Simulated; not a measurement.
**Rb2SnCl6: a trial structure relaxed**

Where does Rb2SnCl6 go from the start given, structure reported for this formula (Fm-3m, No. 225)?

Program: an electronic-structure code. Level of theory: DFT PBE, scalar-relativistic, plane waves, PAW. These are calculated values, not measurements.

### 1 The structure to begin with

It takes space group Fm-3m (No. 225, cubic). Conventional cell: a = 10.100 Å, b = 10.100 Å, c = 10.100 Å, α = 90.00°, β = 90.00°, γ = 90.00°. Rb (site symmetry -43m) has 12 Cl at 3.57 Å in its first shell of neighbours. Sn (site symmetry m-3m) is surrounded by 6 Cl at 2.42 Å. Cl (site symmetry 4mm) has 1 Sn at 2.42 Å and 4 Rb at 3.57 Å in its first shell of neighbours.

Structure file:

```cif
data_structure
_symmetry_space_group_name_H-M 'Fm-3m'
_symmetry_Int_Tables_number 225
_cell_length_a 10.1000
_cell_length_b 10.1000
_cell_length_c 10.1000
_cell_angle_alpha 90.000
_cell_angle_beta 90.000
_cell_angle_gamma 90.000
_cell_volume 1030.30
loop_
_atom_site_label
_atom_site_type_symbol
_atom_site_symmetry_multiplicity
_atom_site_Wyckoff_symbol
_atom_site_fract_x
_atom_site_fract_y
_atom_site_fract_z
_atom_site_occupancy
Rb1 Rb 8 c 0.25000 0.75000 0.75000 1
Sn1 Sn 4 a 0.00000 0.00000 0.00000 1
Cl1 Cl 24 e 0.24000 0.00000 0.00000 1
```

### 2 Quick check of gap, pressure and forces

Input file input.yaml:

```yaml
crystal:
  lattice:
    - [0.0, 5.05, 5.05]
    - [5.05, 0.0, 5.05]
    - [5.05, 5.05, 0.0]
  atoms:
    - { symbol: Rb, position: [0.25, 0.25, 0.25] }
    - { symbol: Rb, position: [0.75, 0.75, 0.75] }
    - { symbol: Sn, position: [0.0, 0.0, 0.0] }
    - { symbol: Cl, position: [0.76, 0.24, 0.24] }
    - { symbol: Cl, position: [0.24, 0.76, 0.24] }
    - { symbol: Cl, position: [0.24, 0.76, 0.76] }
    - { symbol: Cl, position: [0.76, 0.24, 0.76] }
    - { symbol: Cl, position: [0.24, 0.24, 0.76] }
    - { symbol: Cl, position: [0.76, 0.76, 0.24] }
basis:
  ecutwfc: 420
kpoints:
  mp_grid: { grid: [4, 4, 4] }
hamiltonian:
  xc: pbe
scf:
  occupations: { method: gaussian, width: 0.1 }
  lower_state_search: "off"
output:
  forces: true
  stress: true
  eigenvalues: true
```

Started as:

```bash
$ dft run input.yaml --threads 1 --pin off --max-ram 2560MiB --backend cpu --events-out ev --progress --plain --runs-dir out
```

The log of the run, cut to the lines that bear on the results:

```text
Warning: RAYON_NUM_THREADS=1 ignored (pool sized by the plan → 1); use --threads N
[...]
Pseudopotentials: kind: paw
Pseudopotential: Rb, paw, valence charge 9, recommended cutoff 420 eV (normal), Rb.paw
Pseudopotential: Sn, paw, valence charge 14, recommended cutoff 420 eV (normal), Sn.paw
Pseudopotential: Cl, paw, valence charge 7, recommended cutoff 420 eV (normal), Cl.paw
Functional definition: PBE
[...]
Crystal: 9 atoms, lattice volume = 257.575 Å³
Basis set: ecut = 420 eV, 5029 PW (Γ), exchange–correlation on 96×96×96 points (8 copies of the dense FFT grid, shifted against one another)
Bands: 46, of which v1, the nominal top of the filled ones, is band 37 counted from 1 (36 counted from 0)
Symmetry: 48 space group operations
Space group: Fm-3m (ITA 225), of the structure as read, at distance tolerance 6.4e-5 Å
k-points: 8 of 64
[...]
SCF iter   1: F=—  HF=-19049.179254 eV  |F-HF|=—  |Δ(HF+E_count)|=         —  Δρ=4.91e-4  dr2=4.70e-4  ethr=1.77e-3  ⟨swp⟩=9.9  Hψ=1963  notcnv=0  defer=5
[...]
SCF iter   6: F=-19049.177754 eV  HF=-19049.177754 eV  |F-HF|=2.66e-8  |Δ(HF+E_count)|=   8.10e-8  Δρ=4.33e-6  dr2=4.51e-8  ethr=1.35e-10  ⟨swp⟩=9.9  Hψ=1862  notcnv=0
[...]
SCF converged after 6 iterations
Free energy (F): -19049.177754 eV
[...]
E sigma→0 (E₀):  -19049.177754 eV
Fermi energy:    3.682471 eV
[...]
--- Forces (eV/Å), atoms counted from 1 ---
  atom   1  Rb     0.00000000     0.00000000    -0.00000000
  atom   2  Rb    -0.00000000    -0.00000000    -0.00000000
  atom   3  Sn     0.00000000    -0.00000000     0.00000000
  atom   4  Cl     0.46468844    -0.00000000    -0.00000000
  atom   5  Cl     0.00000000     0.46468844    -0.00000000
  atom   6  Cl    -0.46468844     0.00000000    -0.00000000
  atom   7  Cl    -0.00000000    -0.46468844    -0.00000000
  atom   8  Cl    -0.00000000     0.00000000     0.46468844
[...]
--- Stress (GPa, compression-positive) ---
        2.550535      -0.000000       0.000000
       -0.000000       2.550535       0.000000
        0.000000      -0.000000       2.550535
  P = ⅓ Tr σ = 2.5505 GPa (25.505 kbar)
--- Band table (eV; the first three rows and the last of 8) ---
[...]
```

It took 5.5 s on 1 thread of Intel Xeon Platinum 8259CL at 2.50GHz (Skylake/Cascade Lake), shared host; peak memory 0.54 GiB.

From the probe: pressure 2.6 GPa, largest force 0.46 eV/Å, gap on this mesh 2.74 eV. 

### 3 Coarse relaxation

input.yaml: that of step 2 with these lines changed.

```diff
@@ -28 +28,6 @@
   eigenvalues: true
+relax:
+  adjacent_minimum: "off"
+  f_tol: 0.04
+  max_steps: 70
+  cell: { stress_tol: 0.4 }
```

Started as:

```bash
$ dft run input.yaml --threads 1 --pin off --max-ram 2560MiB --backend cpu --events-out ev --progress --plain --runs-dir out
```

The log of the run:

```text
Warning: RAYON_NUM_THREADS=1 ignored (pool sized by the plan → 1); use --threads N
Engine: dft, x86_64-unknown-linux-gnu
[... 5 set-up lines as earlier in the session ...]
  parameter kappa = 0.804
  parameter beta = 0.06672455060314922
  exchange = pbe_x(kappa = kappa, mu = beta*pi^2/3)
  correlation = pbe_c(beta = beta)
Crystal: 9 atoms, lattice volume = 257.575 Å³
Basis set: ecut = 420 eV, 5029 PW (Γ), exchange–correlation on 96×96×96 points (8 copies of the dense FFT grid, shifted against one another)
Bands: 46, of which v1, the nominal top of the filled ones, is band 37 counted from 1 (36 counted from 0)
[... 2 set-up lines as earlier in the session ...]
k-points: 8 of 64
Non-local potential: Rb, projectors of the file, l = 0: 3, l = 1: 2, l = 2: 2
Non-local potential: Sn, projectors of the file, l = 0: 2, l = 1: 2, l = 2: 2, l = 3: 2
Non-local potential: Cl, projectors of the file, l = 0: 2, l = 1: 2, l = 2: 2
PAW form: soft (Blöchl's): semilocal exchange-correlation on the pseudo side does not see the compensation charge
PAW one-centre angular grid: Rb, 110 points (default); XC on 64 Gauss nodes
PAW one-centre angular grid: Sn, 590 points (default); XC on 64 Gauss nodes
PAW one-centre angular grid: Cl, 110 points (default); XC on 64 Gauss nodes
Initial density: superposition of atomic densities (neutral atoms: chi_scale 0, normalization atom), corrected by the library's trained network
Initial wavefunctions: pseudopotential atomic-orbital guess
Functional: x = pbe(κ = 0.804, μ = 0.2195149727645171), c = pbe(β = 0.06672455060314922)
SCF iter   1: F=—  HF=-19049.179254 eV  |F-HF|=—  |Δ(HF+E_count)|=         —  Δρ=4.91e-4  dr2=4.70e-4  ethr=1.77e-3  ⟨swp⟩=9.9  Hψ=1963  notcnv=0  defer=5
preconditioner: auto → Resta (q_TF=auto, 2.216 Å⁻¹)  ε∞=3.1  [insulator: Δε(μ)=2.730 eV  Ē_g=12.483 eV  σ=0.100 eV  W_gap=1.00  n_scr=58 (ndim 8)  ℏωp=17.9 eV  f_vac=0.039  D(μ)=0.00/eV (n_scr^D=0)  ε∞_Penn≈3.1]
SCF iter   2: F=—  HF=-19049.177949 eV  |F-HF|=—  |Δ(HF+E_count)|=   1.30e-3  Δρ=2.90e-4  dr2=1.05e-4  ethr=6.35e-7  ⟨swp⟩=3.1  Hψ=811  notcnv=0  defer=7
SCF iter   3: F=—  HF=-19049.177892 eV  |F-HF|=—  |Δ(HF+E_count)|=   5.68e-5  Δρ=1.63e-4  dr2=2.99e-5  ethr=1.42e-7  ⟨swp⟩=2.0  Hψ=546  notcnv=0  defer=7
SCF iter   4: F=—  HF=-19049.177756 eV  |F-HF|=—  |Δ(HF+E_count)|=   1.37e-4  Δρ=3.84e-5  dr2=3.15e-6  ethr=4.04e-8  ⟨swp⟩=2.0  Hψ=632  notcnv=0  defer=7
SCF iter   5: F=—  HF=-19049.177754 eV  |F-HF|=—  |Δ(HF+E_count)|=   1.19e-6  Δρ=1.25e-5  dr2=4.41e-7  ethr=4.25e-9  ⟨swp⟩=2.0  Hψ=565  notcnv=0  defer=7
SCF iter   6: F=-19049.177754 eV  HF=-19049.177754 eV  |F-HF|=2.67e-8  |Δ(HF+E_count)|=   8.10e-8  Δρ=4.33e-6  dr2=4.51e-8  ethr=1.35e-10  ⟨swp⟩=13.6  Hψ=2035  notcnv=0
SCF 1 converged in 6 iterations: F = -19049.177754 eV  dr2 = 4.51e-8
relax step   1: F+E_penalty+E_count = -19049.17775425 eV  Δ(F+E_penalty+E_count) = +0.000e0 eV  max|allowed force component| = 4.647e-1 eV/Å  Δτ_max = 0.0000 Å  P = +2.551 GPa  Ω = 257.575 Å³  (6 SCF iters, dr2 threshold 1.00e-7 eV, accepted)
Crystal: 9 atoms, lattice volume = 271.308 Å³
Basis set: ecut = 420 eV, 5209 PW (Γ), exchange–correlation on 96×96×96 points (8 copies of the dense FFT grid, shifted against one another)
Initial density: handed on by an earlier stage of this run
Initial wavefunctions: those handed on with the density
iter 1 solved again at ethr=2.47e-5 eV; its pass at ethr=3.10e-3 eV (dr2=1.83e-2 eV) is discarded
SCF iter   1: F=—  HF=-19049.309489 eV  |F-HF|=—  |Δ(HF+E_count)|=         —  Δρ=2.04e-3  dr2=1.81e-2  ethr=2.47e-5  ⟨swp⟩=2.2  Hψ=1755  notcnv=0
preconditioner: auto → Resta (q_TF=auto, 2.197 Å⁻¹)  ε∞=3.0  [insulator: Δε(μ)=2.362 eV  Ē_g=12.215 eV  σ=0.100 eV  W_gap=1.00  n_scr=58 (ndim 8)  ℏωp=17.5 eV  f_vac=0.049  D(μ)=0.00/eV (n_scr^D=0)  ε∞_Penn≈3.0]
SCF iter   2: F=—  HF=-19049.304447 eV  |F-HF|=—  |Δ(HF+E_count)|=   5.04e-3  Δρ=9.10e-4  dr2=3.58e-3  ethr=2.44e-5  ⟨swp⟩=3.0  Hψ=701  notcnv=0
SCF iter   3: F=—  HF=-19049.303286 eV  |F-HF|=—  |Δ(HF+E_count)|=   1.16e-3  Δρ=3.20e-4  dr2=6.33e-4  ethr=4.83e-6  ⟨swp⟩=2.0  Hψ=415  notcnv=0
SCF iter   4: F=—  HF=-19049.302996 eV  |F-HF|=—  |Δ(HF+E_count)|=   2.90e-4  Δρ=9.24e-5  dr2=3.54e-5  ethr=8.56e-7  ⟨swp⟩=2.0  Hψ=521  notcnv=0
SCF iter   5: F=—  HF=-19049.303002 eV  |F-HF|=—  |Δ(HF+E_count)|=   5.87e-6  Δρ=2.33e-5  dr2=1.55e-6  ethr=4.78e-8  ⟨swp⟩=2.0  Hψ=572  notcnv=0
SCF iter   6: F=-19049.303003 eV  HF=-19049.303003 eV  |F-HF|=1.60e-7  |Δ(HF+E_count)|=   1.11e-6  Δρ=4.78e-6  dr2=1.12e-7  ethr=1.22e-9  ⟨swp⟩=11.4  Hψ=1956  notcnv=0
SCF 2 converged in 6 iterations: F = -19049.303003 eV  dr2 = 1.12e-7
relax step   2: F+E_penalty+E_count = -19049.30300304 eV  Δ(F+E_penalty+E_count) = -1.252e-1 eV  max|allowed force component| = 1.322e-1 eV/Å  Δτ_max = 0.0140 Å  P = +0.233 GPa  Ω = 271.308 Å³  energy of the carried Pulay correction = -1.575e-3 eV  (6 SCF iters, dr2 threshold 9.00e-7 eV, accepted)
Crystal: 9 atoms, lattice volume = 284.189 Å³
Basis set: ecut = 420 eV, 5601 PW (Γ), exchange–correlation on 96×96×96 points (8 copies of the dense FFT grid, shifted against one another)
iter 1 solved again at ethr=3.25e-5 eV; its pass at ethr=3.10e-3 eV (dr2=2.41e-2 eV) is discarded
SCF iter   1: F=—  HF=-19049.337168 eV  |F-HF|=—  |Δ(HF+E_count)|=         —  Δρ=2.54e-3  dr2=2.37e-2  ethr=3.25e-5  ⟨swp⟩=3.0  Hψ=1768  notcnv=0
preconditioner: auto → Resta (q_TF=auto, 2.180 Å⁻¹)  ε∞=3.0  [insulator: Δε(μ)=2.530 eV  Ē_g=12.183 eV  σ=0.100 eV  W_gap=1.00  n_scr=58 (ndim 8)  ℏωp=17.1 eV  f_vac=0.069  D(μ)=0.00/eV (n_scr^D=0)  ε∞_Penn≈3.0]
SCF iter   2: F=—  HF=-19049.331348 eV  |F-HF|=—  |Δ(HF+E_count)|=   5.82e-3  Δρ=1.37e-3  dr2=6.62e-3  ethr=3.21e-5  ⟨swp⟩=2.1  Hψ=657  notcnv=0
SCF iter   3: F=—  HF=-19049.329021 eV  |F-HF|=—  |Δ(HF+E_count)|=   2.33e-3  Δρ=3.25e-4  dr2=1.05e-3  ethr=8.95e-6  ⟨swp⟩=2.0  Hψ=538  notcnv=0
SCF iter   4: F=—  HF=-19049.328651 eV  |F-HF|=—  |Δ(HF+E_count)|=   3.70e-4  Δρ=1.26e-4  dr2=5.18e-5  ethr=1.42e-6  ⟨swp⟩=3.0  Hψ=740  notcnv=0
SCF iter   5: F=—  HF=-19049.328525 eV  |F-HF|=—  |Δ(HF+E_count)|=   1.26e-4  Δρ=1.77e-5  dr2=1.16e-6  ethr=7.00e-8  ⟨swp⟩=2.8  Hψ=604  notcnv=0
SCF iter   6: F=-19049.328528 eV  HF=-19049.328528 eV  |F-HF|=1.04e-7  |Δ(HF+E_count)|=   2.48e-6  Δρ=3.71e-6  dr2=4.60e-8  ethr=1.22e-9  ⟨swp⟩=10.8  Hψ=1905  notcnv=0
SCF 3 converged in 6 iterations: F = -19049.328528 eV  dr2 = 4.60e-8
relax step   3: F+E_penalty+E_count = -19049.32852797 eV  Δ(F+E_penalty+E_count) = -2.552e-2 eV  max|allowed force component| = 2.378e-2 eV/Å  Δτ_max = 0.0466 Å  P = +0.078 GPa  Ω = 284.189 Å³  energy of the carried Pulay correction = -2.979e-3 eV  (6 SCF iters, dr2 threshold 9.00e-7 eV, accepted)
Basis set: ecut = 420 eV, 5601 PW (Γ), exchange–correlation on 100×100×100 points (8 copies of the dense FFT grid, shifted against one another)
Initial wavefunctions: pseudopotential atomic-orbital guess (no wavefunctions were taken with the density)
iter 1 solved again at ethr=1.66e-7 eV; its pass at ethr=3.10e-3 eV (dr2=1.23e-4 eV) is discarded
SCF iter   1: F=—  HF=-19049.331869 eV  |F-HF|=—  |Δ(HF+E_count)|=         —  Δρ=6.33e-5  dr2=1.55e-6  ethr=1.66e-7  ⟨swp⟩=3.6  Hψ=3016  notcnv=0
preconditioner: auto → Resta (q_TF=auto, 2.180 Å⁻¹)  ε∞=3.0  [insulator: Δε(μ)=2.540 eV  Ē_g=12.178 eV  σ=0.100 eV  W_gap=1.00  n_scr=58 (ndim 8)  ℏωp=17.1 eV  f_vac=0.066  D(μ)=0.00/eV (n_scr^D=0)  ε∞_Penn≈3.0]
SCF iter   2: F=—  HF=-19049.331810 eV  |F-HF|=—  |Δ(HF+E_count)|=   5.95e-5  Δρ=3.26e-5  dr2=4.32e-7  ethr=2.09e-9  ⟨swp⟩=2.0  Hψ=624  notcnv=0
SCF iter   3: F=—  HF=-19049.331820 eV  |F-HF|=—  |Δ(HF+E_count)|=   1.05e-5  Δρ=4.44e-6  dr2=1.60e-8  ethr=5.84e-10  ⟨swp⟩=2.0  Hψ=648  notcnv=0
SCF iter   4: F=-19049.331821 eV  HF=-19049.331821 eV  |F-HF|=1.47e-9  |Δ(HF+E_count)|=   1.22e-7  Δρ=5.97e-7  dr2=1.21e-9  ethr=7.78e-12  ⟨swp⟩=11.6  Hψ=1949  notcnv=0
SCF 4 converged in 4 iterations: F = -19049.331821 eV  dr2 = 1.21e-9
relax step   4: F+E_penalty+E_count = -19049.33182056 eV  Δ(F+E_penalty+E_count) = -3.293e-3 eV  max|allowed force component| = 2.217e-2 eV/Å  Δτ_max = 0.0000 Å  P = +0.081 GPa  Ω = 284.189 Å³  stress off target by 8.05e-2 GPa  SCF on the basis re-selected at this cell (its energy is not comparable with the rows above)  (4 SCF iters)
basis re-selected at this cell: Δ(F+E_penalty+E_count) = -3.293e-3 eV, ΔP = +0.002 GPa vs the last step (what re-selecting the basis moved, of the pressure what is left beyond the Pulay correction that the steps carried, after the strain that the cell walked since its last selection, with what the two solves' SCF thresholds leave and, on support functions, any second-order correction that the steps lacked; it is no measure of the basis error at this ecutwfc). The dense FFT grid was sized anew with the basis: this SCF ran on 50×50×50 points, the steps before it on 48×48×48, so part of this shift can come from that change (see relax.cell in the input reference). This SCF's stress stands 8.05e-2 GPa from its target on what of the cell is left free (relax.cell.stress_tol is 4.00e-1 GPa) and its largest allowed force component is 2.22e-2 eV/Å (relax.f_tol is 4.00e-2 eV/Å): within both
SCF converged after 4 iterations
Free energy (F): -19049.331821 eV
Harris-Foulkes:  -19049.331821 eV  (|F-HF|=1.47e-9)
Internal energy: -19049.331821 eV  (E = F + TS)
E sigma→0 (E₀):  -19049.331821 eV
Fermi energy:    2.704003 eV
--- Per-component energies (eV) ---
  E_band       = -503.111520
  E_kinetic    = 1537.702737
  E_local      = -4530.176584  (includes V_loc(G=0)·N_el)
  E_nonlocal   = 486.802365
  E_hartree    = 1762.341239
  E_xc         = -1284.245917
  E_vxc        = -1099.574386  (∫ρ·V_xc dr)
  E_paw        = -13335.814550  (= ΣΔE_a)
  E_vpaw       = -422.548028  (= ΣTr[D̂ρ^β])
  E_aug_tail   = 0.000540  (compensation charges beyond the density's cutoff)
  E_ewald      = -3685.941650
  E_smearing   = -0.000000  (= −TS)
  E_closure    = 0.000000  (closes the sum)
  Σ components = -19049.331821   (vs F -19049.331821, Δ=0.00e0)
--- Forces (eV/Å), atoms counted from 1 ---
  atom   1  Rb     0.00000000     0.00000000     0.00000000
  atom   2  Rb    -0.00000000    -0.00000000    -0.00000000
  atom   3  Sn     0.00000000    -0.00000000     0.00000000
  atom   4  Cl     0.02216582    -0.00000000    -0.00000000
  atom   5  Cl     0.00000000     0.02216582    -0.00000000
  atom   6  Cl    -0.02216582     0.00000000     0.00000000
  atom   7  Cl     0.00000000    -0.02216582     0.00000000
  atom   8  Cl     0.00000000    -0.00000000     0.02216582
  atom   9  Cl    -0.00000000     0.00000000    -0.02216582
  max |Σ_I F_I| component: 2.43e-17 eV/Å
--- Stress (GPa, compression-positive) ---
        0.080500      -0.000000      -0.000000
       -0.000000       0.080500      -0.000000
       -0.000000      -0.000000       0.080500
  P = ⅓ Tr σ = 0.0805 GPa (0.805 kbar)
--- Band table (eV; the first three rows and the last of 8) ---
  k-point 0: bands = ["-22.9060", "-22.9031", "-18.9519", "-18.9519", "-18.8127", "-18.8127", "-18.8127", "-12.3210", "-11.5673", "-11.5673", "-11.5673", "-11.1356", "-11.1356", "-7.0230", "-7.0230", "-7.0230", "-6.9857", "-6.9857", "-6.9857", "-4.5888", "-1.4935", "-1.4935", "-1.4935", "-0.2313", "-0.2313", "-0.2313", "0.7903", "0.7903", "0.7925", "0.7925", "0.7925", "0.9774", "0.9774", "0.9774", "1.4310", "1.4310", "1.4310", "3.9716", "7.0191", "7.9164", "7.9164", "7.9164", "8.5015", "8.5171", "8.5171", "9.5025"]
  k-point 1: bands = ["-22.9055", "-22.9035", "-18.9519", "-18.9519", "-18.8127", "-18.8127", "-18.8127", "-12.2940", "-11.6138", "-11.5514", "-11.5514", "-11.1573", "-11.1573", "-7.0118", "-7.0118", "-6.9969", "-6.9848", "-6.9848", "-6.9733", "-4.4988", "-1.5997", "-1.3708", "-1.3708", "-0.2404", "-0.1542", "-0.1542", "0.6182", "0.6182", "0.6422", "0.6663", "0.6663", "0.8576", "0.9791", "0.9791", "1.3117", "1.3117", "1.3507", "4.3224", "7.4971", "7.8355", "8.3669", "8.3669", "8.7875", "8.8722", "8.8722", "9.8207"]
  k-point 2: bands = ["-22.9045", "-22.9045", "-18.9519", "-18.9519", "-18.8127", "-18.8127", "-18.8127", "-12.2631", "-11.6638", "-11.5335", "-11.5335", "-11.1810", "-11.1810", "-6.9937", "-6.9937", "-6.9909", "-6.9909", "-6.9659", "-6.9658", "-4.4025", "-1.7081", "-1.2207", "-1.2207", "-0.2097", "-0.0474", "-0.0474", "0.3036", "0.4487", "0.4487", "0.4628", "0.4628", "0.9550", "0.9791", "0.9791", "1.2235", "1.2235", "1.2382", "4.6667", "7.6462", "8.3746", "8.6752", "8.9255", "8.9255", "9.4453", "9.4453", "9.8463"]
  k-point 7: bands = ["-22.9045", "-22.9045", "-18.9520", "-18.9519", "-18.8127", "-18.8127", "-18.8127", "-12.2448", "-11.5939", "-11.5791", "-11.5791", "-11.2164", "-11.1629", "-6.9821", "-6.9821", "-6.9785", "-6.9760", "-6.9713", "-6.9699", "-4.3390", "-1.4245", "-1.3341", "-1.3341", "-0.2258", "-0.2258", "0.1783", "0.2520", "0.3848", "0.5242", "0.5242", "0.7002", "0.7002", "0.8108", "0.8475", "0.8999", "1.2049", "1.2049", "4.8630", "8.4780", "8.8602", "8.8602", "9.1574", "9.1574", "9.5889", "9.8513", "10.0395"]
--- Relaxed structure (3 steps of the walk, 3 accepted, 1 SCFs on fresh bases) ---
  F+E_penalty+E_count = -19049.33182056 eV   max|allowed force component| = 2.217e-2 eV/Å   (the final SCF, on the basis selected at the relaxed cell)
  cell:  # Å, volume = 284.1889 Å³
    - [8.279979553455333e-34, 5.218259638216506, 5.218259638216506]
    - [5.218259638216506, 6.560291492353071e-34, 5.218259638216506]
    - [5.218259638216506, 5.218259638216506, 3.7578368742604974e-34]
  atoms:
    - { symbol: Rb, position: [0.25, 0.25, 0.25] }
    - { symbol: Rb, position: [0.75, 0.75, 0.75] }
    - { symbol: Sn, position: [1.14503199734443e-19, 1.5267093297925674e-19, -1.9083866622407143e-19] }
    - { symbol: Cl, position: [0.7632282354891526, 0.23677176451084736, 0.23677176451084736] }
    - { symbol: Cl, position: [0.23677176451084736, 0.7632282354891526, 0.23677176451084736] }
    - { symbol: Cl, position: [0.23677176451084725, 0.7632282354891528, 0.7632282354891529] }
    - { symbol: Cl, position: [0.7632282354891528, 0.23677176451084725, 0.7632282354891529] }
    - { symbol: Cl, position: [0.23677176451084736, 0.23677176451084736, 0.7632282354891526] }
    - { symbol: Cl, position: [0.7632282354891528, 0.7632282354891528, 0.23677176451084725] }
```

It took 25 s on 1 thread of Intel Xeon Platinum 8259CL at 2.50GHz (Skylake/Cascade Lake), shared host; peak memory 0.58 GiB.

Step by step:

| step | E - E(step 1) (eV/cell) | largest force component (eV/Å) | pressure (GPa) | volume (Å³) |
| --- | --- | --- | --- | --- |
| 1 | 0.0000 | 0.4647 | 2.55 | 257.58 |
| 2 | -0.1252 | 0.1322 | 0.23 | 271.31 |
| 3 | -0.1508 | 0.0238 | 0.08 | 284.19 |
| 4 | -0.1541 | 0.0222 | 0.08 | 284.19 |

Step 1 is the start. Step 4 repeats the geometry before it on a plane-wave basis chosen anew for that cell, so its energy need not be comparable with the rows above.

Lengths and angles in the start's conventional setting:

|  | before | after | change |
| --- | --- | --- | --- |
| a (Å) | 10.100 | 10.437 | +3.3 % |
| b (Å) | 10.100 | 10.437 | +3.3 % |
| c (Å) | 10.100 | 10.437 | +3.3 % |
| volume (Å³/atom) | 28.62 | 31.58 | +10.3 % |
| shortest distance (Å) | 2.424 | 2.471 | +1.9 % |
| space group (0.01 Å) | Fm-3m | Fm-3m | same |

The run keeps the 48 symmetry operations of the start, so it could not have lowered the symmetry.

(Continued in part 2 of 2.)
